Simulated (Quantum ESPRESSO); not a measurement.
MoRh under changes of volume

One of the cells (15.015 Å³/atom); the others are scaled copies at fixed shape and fractional positions:

```
Rh Mo
1.0
     2.79543    0.00000    0.00000
    -1.39772    2.42092    0.00000
     0.00000    0.00000    4.43737
Rh Mo
1 1
Direct
  0.33333 0.66667 0.00000
  0.00000 0.00000 0.50000
```

The cell comes from a database or a generator and needn't be the stable form of this composition.

| Property | Result |
| --- | --- |
| Program | Quantum ESPRESSO 7.5 |
| Functional | r2SCAN |
| Potentials or basis | SG15 PBE 1.2 |
| Cutoff | 952 eV |
| Density cutoff | 3810 eV |
| k mesh | 8 × 8 × 4 |
| Occupations | fermi-dirac, width 0.05 eV |
| Spin | no spin polarisation |

| volume (Å³/atom) | energy over the lowest point (meV/atom) | pressure (GPa) |
| --- | --- | --- |
| 14.114 | ? | ? |
| 14.414 | 0.00 | 1.1 |
| 14.715 | 3.23 | -4.6 |
| 15.015 | 16.58 | -9.7 |
| 15.315 | 38.96 | -14.2 |
| 15.616 | 69.36 | -18.3 |
| 15.916 | 106.89 | -21.8 |

Q: What does the run at 14.114 Å³/atom give?

A: Energy over the lowest point 8.15 meV/atom; pressure 7.5 GPa.

Worked out: A Birch-Murnaghan fit of order 3 (a polynomial in V^(-2/3)) to the other rows has its minimum at 14.47 Å³/atom with B0 = V·E''(V) = 285 GPa and B' = 4.6 at fixed shape and positions, which overstates the stiffness. It gives 8.14 meV/atom at 14.114 Å³/atom, against the run's 8.15, and -dE/dV = 7.6 GPa, against 7.5.

Energies are extrapolated to zero smearing.

Caveats: some runs use coarse meshes; the potentials were made for another functional, which shifts forces and pressure.

Timing: 7 timed runs behind this (r2SCAN single point; inputs of 2 atoms) needed 2.8 to 4.4 min of wall time each (median 3.4 min), on 2 MPI ranks of AMD EPYC 7R43 (Zen 3). Launch command: `OMP_NUM_THREADS=1 mpirun -n 2 pw.x -nk 2 -in pw.in > pw.out`. The hosts were shared with other jobs, which can slow a run.
